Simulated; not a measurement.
**HfO2: stress in a strained cell**

HfO2 is deformed so: equal xx and yy strain of +1 %. What stress and forces result, by LAPW, PAW and all-electron datasets made for the crystal?

Method: DFT PBE, scalar-relativistic.

### Step 1. Starting point

The structure is cubic, space group Fm-3m (No. 225). Conventional cell: a = 5.115 Å, b = 5.115 Å, c = 5.115 Å, α = 90.00°, β = 90.00°, γ = 90.00°. Hf (site symmetry m-3m) has 8 O at 2.21 Å as nearest neighbours. O (site symmetry -43m) is surrounded by 4 Hf at 2.21 Å.

Coordinates:

```
Hf O
1.0
     0.00000    2.55750    2.55750
     2.55750    0.00000    2.55750
     2.55750    2.55750    0.00000
Hf O
1 2
Direct
  0.00000 0.00000 0.00000
  0.25000 0.25000 0.25000
  0.75000 0.75000 0.75000
```

Atoms are numbered in the order of the input: Hf1, O2, O3.

### Step 2. The deformed structure

Space group Fm-3m before, I4/mmm after.

### Step 3. All-electron LAPW

input.yaml

```yaml
crystal:
  lattice:
    - [0.0, 2.583075, 2.5575]
    - [2.583075, 0.0, 2.5575]
    - [2.583075, 2.583075, 0.0]
  atoms:
    - { symbol: Hf, position: [0.0, 0.0, 0.0] }
    - { symbol: O, position: [0.25, 0.25, 0.25] }
    - { symbol: O, position: [0.75, 0.75, 0.75] }
kpoints:
  mp_grid: { grid: [9, 9, 9] }
  band_path:
    path:
      - [0.0, 0.0, 0.0]
      - [0.0, 0.5, 0.5]
      - [0.25, 0.75, 0.5]
      - [0.0, 0.5, 0.0]
      - [0.0, 0.0, 0.0]
      - [0.5, 0.5, 0.0]
      - [0.3775125, 0.6224875, 0.0]
      - [-0.3775125, 0.3775125, 0.0]
      - [0.0, 0.0, 0.0]
    npoints: 5
scf:
  occupations: { method: fermi_dirac, width: 0.01 }
hamiltonian:
  xc: pbe
  pseudopotentials: { kind: all_electron, lapw: { basis_error: 0.001 } }
output:
  forces: true
  stress: true
  eigenvalues: true
```

The run is started by

```console
$ dft run input.yaml --threads 1 --pin off --max-ram 4096MiB --backend cpu --events-out ev --progress --plain --runs-dir out
```

The program printed, cut to the lines that bear on the results:

```text
LAPW: plane waves up to 9.799 Å⁻¹, error target 1.0e-3 eV per atom; small_component_spin mean_spin; O in spheres of 0.959 Å, 8 of its electrons in bands, Dirac shells []; Hf in spheres of 1.271 Å, 42 of its electrons in bands, Dirac shells []
[...]
Pseudopotentials: kind: all_electron
Pseudopotential: Hf, LAPW, valence charge 42, Koelling and Harmon's equation, gaussian nucleus
Pseudopotential: O, LAPW, valence charge 8, Koelling and Harmon's equation, gaussian nucleus
Functional definition: PBE
[...]
Crystal: 3 atoms, lattice volume = 34.129 Å³
Basis set: ecut = 365.84752596138026 eV, 535 PW (Γ), exchange–correlation at level 2
Bands: 35, of which v1, the nominal top of the filled ones, is band 29 counted from 1 (28 counted from 0)
Symmetry: 16 space group operations
Space group: I4/mmm (ITA 139), of the structure as read, at distance tolerance 3.2e-5 Å
k-points: 75 of 729
[...]
SCF iter   1: F=—  HF=-414356.389872 eV  |F-HF|=—  |Δ(HF+E_count)|=         —  Δρ=1.39e-1  dr2=7.71e0  ethr=1.33e-2  ⟨swp⟩=2.0  Hψ=16224  notcnv=0
[...]
the basis was enlarged: its passes take 511.9 KiB over the memory plan, 1 of 1 planned eigensolver slots
[...]
SCF iter   9: F=-414352.154786 eV  HF=-414352.154787 eV  |F-HF|=6.20e-8  |Δ(HF+E_count)|=   2.65e-7  Δρ=1.10e-5  dr2=5.57e-8  ethr=2.75e-9  ⟨swp⟩=2.5  Hψ=7914  notcnv=0
[...]
NSCF: frozen V_eff on 41 k-points
SCF converged after 9 iterations
Free energy (F): -414352.154786 eV
[...]
E sigma→0 (E₀):  -414352.154786 eV
Fermi energy:    17.239626 eV
[...]
--- Forces (eV/Å), atoms counted from 1 ---
  atom   1  Hf    -0.00000000     0.00000000     0.00000000
  atom   2  O      0.00000000    -0.00000000     0.00000000
  atom   3  O      0.00000000    -0.00000000     0.00000000
[...]
--- Stress (GPa, compression-positive) ---
       -8.384438       0.000000       0.000000
        0.000000      -8.384438       0.000000
        0.000000       0.000000      -4.074145
  P = ⅓ Tr σ = -6.9477 GPa (-69.477 kbar)
--- Band table (eV; the first three rows and the last of 75) ---
[...]
```

Run time: 45 s. Hardware: 1 thread of Arm Neoverse V1, shared host; peak memory 0.5 GiB.

Read from it: pressure -6.95 GPa; gap 3.59 eV.

### Step 4. PAW on the default files

input.yaml

```yaml
crystal:
  lattice:
    - [0.0, 2.583075, 2.5575]
    - [2.583075, 0.0, 2.5575]
    - [2.583075, 2.583075, 0.0]
  atoms:
    - { symbol: Hf, position: [0.0, 0.0, 0.0] }
    - { symbol: O, position: [0.25, 0.25, 0.25] }
    - { symbol: O, position: [0.75, 0.75, 0.75] }
kpoints:
  mp_grid: { grid: [9, 9, 9] }
scf:
  occupations: { method: fermi_dirac, width: 0.01 }
hamiltonian:
  xc: pbe
  pseudopotentials: { kind: paw }
output:
  forces: true
  stress: true
  eigenvalues: true
  efg: { contact_densities: true }
```

The run is started by

```console
$ dft run input.yaml --threads 1 --pin off --max-ram 4096MiB --backend cpu --events-out ev --progress --plain --runs-dir out
```

The program printed, cut to the lines that bear on the results:

```text
Hf: output.efg is read without spin–orbit coupling, which moves field gradients at and beside such atoms by some per cent and up to a factor of two; PAW files take it under magnetization.noncollinear and magnetization.spin_orbit
[...]
Pseudopotentials: kind: paw
Pseudopotential: Hf, paw, valence charge 26, recommended cutoff 420 eV (normal)
Pseudopotential: O, paw, valence charge 6, recommended cutoff 420 eV (normal)
[... 1 set-up line as earlier in the session ...]
[...]
Crystal: 3 atoms, lattice volume = 34.129 Å³
Basis set: ecut = 420 eV, 645 PW (Γ), exchange–correlation on 50×50×50 points (8 copies of the dense FFT grid, shifted against one another)
Bands: 23, of which v1, the nominal top of the filled ones, is band 19 counted from 1 (18 counted from 0)
[... 2 set-up lines as earlier in the session ...]
k-points: 75 of 729
[...]
  atom   2  O      0.00000000     0.00000000     0.00000000
  atom   3  O     -0.00000000     0.00000000     0.00000000
[...]
--- Stress (GPa, compression-positive) ---
       -8.376966       0.000000       0.000000
        0.000000      -8.376966       0.000000
        0.000000       0.000000      -4.070214
  P = ⅓ Tr σ = -6.9414 GPa (-69.414 kbar)
--- PAW observables at the nuclei: V_zz in 10²¹ V/m², potentials from the cell's mean, atoms counted from 1 ---
  atom   1  Hf V_zz =    +1.177647   η = 0.0000   by run symmetry: allowed
            electrostatic potential = -14179.466507 V   contact ρ = 7528556.593490 e/Å³
  atom   2  O  V_zz =    -0.349703   η = 0.0000   by run symmetry: allowed
            electrostatic potential = -630.894786 V   contact ρ = 2156.511241 e/Å³
  atom   3  O  V_zz =    -0.349703   η = 0.0000   by run symmetry: allowed
            electrostatic potential = -630.894786 V   contact ρ = 2156.511241 e/Å³
--- Band table (eV; the first three rows and the last of 75) ---
[... band rows left out ...]
[...]
```

It took 5 s on 1 thread of Arm Neoverse V1, shared host; peak memory 0.4 GiB.

This run gives: pressure -6.94 GPa; gap on the k mesh 3.70 eV (an odd mesh misses the zone boundary); Vzz Hf1 1.18 (η = 0.00), O2 -0.35 (η = 0.00) (10²¹ V/m²).

### Step 5. Datasets made for this crystal

input.yaml, as its differences from that of step 4:

```diff
@@ -15,3 +15,3 @@
   xc: pbe
-  pseudopotentials: { kind: paw }
+  pseudopotentials: { kind: all_electron, datasets: crystal }
 output:
```

The run is started by

```console
$ dft run input.yaml --threads 1 --pin off --max-ram 4096MiB --backend cpu --events-out ev --progress --plain --runs-dir out
```

The program printed, cut to the lines that bear on the results:

```text
[...]
Hf: output.efg is read without spin–orbit coupling, which moves field gradients at and beside such atoms by some per cent and up to a factor of two; PAW files take it under magnetization.noncollinear and magnetization.spin_orbit
[...]
[... 1 set-up line as earlier in the session ...]
Pseudopotential: Hf, paw, valence charge 26, recommended cutoff 440 eV (normal), Koelling and Harmon's equation, gaussian nucleus
Pseudopotential: O, paw, valence charge 6, recommended cutoff 440 eV (normal), Koelling and Harmon's equation, gaussian nucleus
[... 1 set-up line as earlier in the session ...]
[...]
Crystal: 3 atoms, lattice volume = 34.129 Å³
Basis set: ecut = 440 eV, 725 PW (Γ), exchange–correlation on 50×50×50 points (8 copies of the dense FFT grid, shifted against one another)
Bands: 23, of which v1, the nominal top of the filled ones, is band 19 counted from 1 (18 counted from 0)
[... 1 set-up line as earlier in the session ...]
[...]
       -8.386232       0.000000       0.000000
        0.000000      -8.386232       0.000000
        0.000000       0.000000      -4.075891
  P = ⅓ Tr σ = -6.9495 GPa (-69.495 kbar)
--- PAW observables at the nuclei: V_zz in 10²¹ V/m², potentials from the cell's mean, atoms counted from 1 ---
  atom   1  Hf V_zz =    +1.158508   η = 0.0000   by run symmetry: allowed
            electrostatic potential = -14179.350678 V   contact ρ = 7525151.512578 e/Å³
  atom   2  O  V_zz =    -0.348101   η = 0.0000   by run symmetry: allowed
            electrostatic potential = -630.928364 V   contact ρ = 2157.038463 e/Å³
  atom   3  O  V_zz =    -0.348101   η = 0.0000   by run symmetry: allowed
            electrostatic potential = -630.928364 V   contact ρ = 2157.038463 e/Å³
--- Band table (eV; the first three rows and the last of 75) ---
  k-point 0: bands = ["-45.8784", "-14.3960", "-14.3884", "-14.3884", "-3.1092", "-0.4585", "4.1889", "4.1900", "4.1900", "4.2467", "4.2467", "4.2468", "4.4331", "10.2611", "10.2717", "10.2717", "14.7388", "14.7388", "14.8661", "19.0978"]
[...]
```

Wall time 23 s (1 thread of Arm Neoverse V1, shared host); peak memory 0.66 GiB.

Result: pressure -6.95 GPa; gap on the k mesh 3.70 eV (an odd mesh misses the zone boundary); Vzz Hf1 1.16 (η = 0.00), O2 -0.35 (η = 0.00) (10²¹ V/m²).

### Step 6. Stress and forces compared

Stress (GPa, compression positive):

```csv
method,xx,yy,zz,yz,xz,xy
LAPW,-8.38,-8.38,-4.07,0.00,0.00,0.00
PAW,-8.38,-8.38,-4.07,0.00,0.00,0.00
crystal datasets,-8.39,-8.39,-4.08,0.00,0.00,0.00
```

```
          method  pressure (GPa)  gap on the k mesh (eV)  Vzz Hf1 (10²¹ V/m²)  Vzz O2 (10²¹ V/m²)  SCF cycles, all passes
            LAPW           -6.95                    3.70                    –                   –                       9
             PAW           -6.94                    3.70                 1.18               -0.35                       6
crystal datasets           -6.95                    3.70                 1.16               -0.35                      11
```

### Step 7. Outcome

| quantity | value |
| --- | --- |
| pressure | LAPW -6.95, PAW -6.94, crystal datasets -6.95 GPa |
| largest shear or deviatoric stress (LAPW) | 2.87 GPa |

**Reading.** The largest part of the stress beyond the pressure is 2.87 GPa in size, in the zz component; the atoms are carried along and not relaxed. No run of the undeformed cell stands beside it, so the pressure holds what the given cell had before the change. PAW: stress within 0.01 GPa of LAPW. Crystal datasets: stress within 0.01 GPa of LAPW. Spin-orbit coupling is left out, though the cell holds Hf; in elements this heavy it can shift bands and gaps by tenths of an eV.

The gaps are Kohn-Sham values of a semilocal functional, not quasiparticle or optical gaps. Such gaps usually fall short of the measured ones.
